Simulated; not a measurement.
YN:

```xyz
2
Lattice="0.0000 2.6480 2.6480 2.6480 0.0000 2.6480 2.6480 2.6480 0.0000" Properties=species:S:1:pos:R:3 pbc="T T T"
Y     0.0000    0.0000    0.0000
N     1.3240    1.3240    1.3240
```

The cell comes from a database or a generator and needn't be the stable form of this composition.

```yaml
Program: an electronic-structure code
Task: relaxation of cell and atoms
Functional: PBEsol0
Potentials_or_basis: built-in PAW
Cutoff: "420 eV (not typed: the program's choice for these potentials)"
k_mesh: 5 × 5 × 5
Occupations: fermi-dirac, width 0.05 eV
Spin: no spin polarisation
```

At the start: volume 18.57 Å³/atom.

Where does the relaxation end?

It ends after 7 steps and the volume is 17.77 Å³/atom (-4.3 %); space group F-43m (No. 216, to 0.05 Å).

The path:
```tsv
step	energy change (eV)	largest force (eV/Å)	volume (Å³)
1	0.0000	0.0000	37.13
2	-0.0193	0.0000	34.66
3	-0.0275	0.0000	35.62
4	-0.0276	0.0000	35.57
5	-0.0261	0.0000	35.57
6	-0.0261	0.0000	35.55
7	-0.0261	0.0000	35.55
```

Final structure:
```cif
data_structure
_symmetry_space_group_name_H-M 'P 1'
_symmetry_Int_Tables_number 1
_cell_length_a 3.6906
_cell_length_b 3.6906
_cell_length_c 3.6906
_cell_angle_alpha 60.000
_cell_angle_beta 60.000
_cell_angle_gamma 60.000
_cell_volume 35.55
loop_
_atom_site_label
_atom_site_type_symbol
_atom_site_fract_x
_atom_site_fract_y
_atom_site_fract_z
_atom_site_occupancy
Y1 Y 0.00000 0.00000 0.00000 1
N1 N 0.25000 0.25000 0.25000 1
```

Caveat: the plane-wave basis is chosen anew once the cell has moved, so the energies of steps on either side of that aren't comparable; the PAW data sets come from PBE, with cores solved anew for the run's functional, which leaves a small shift of forces and pressure.

Timing: the PBEsol0 cell relaxation behind this (2 atoms in its input) took 56 s of wall time on one NVIDIA H100 GPU, with 2 threads of AMD EPYC 7R13 (Zen 3). The host was shared, and the program was a development build.
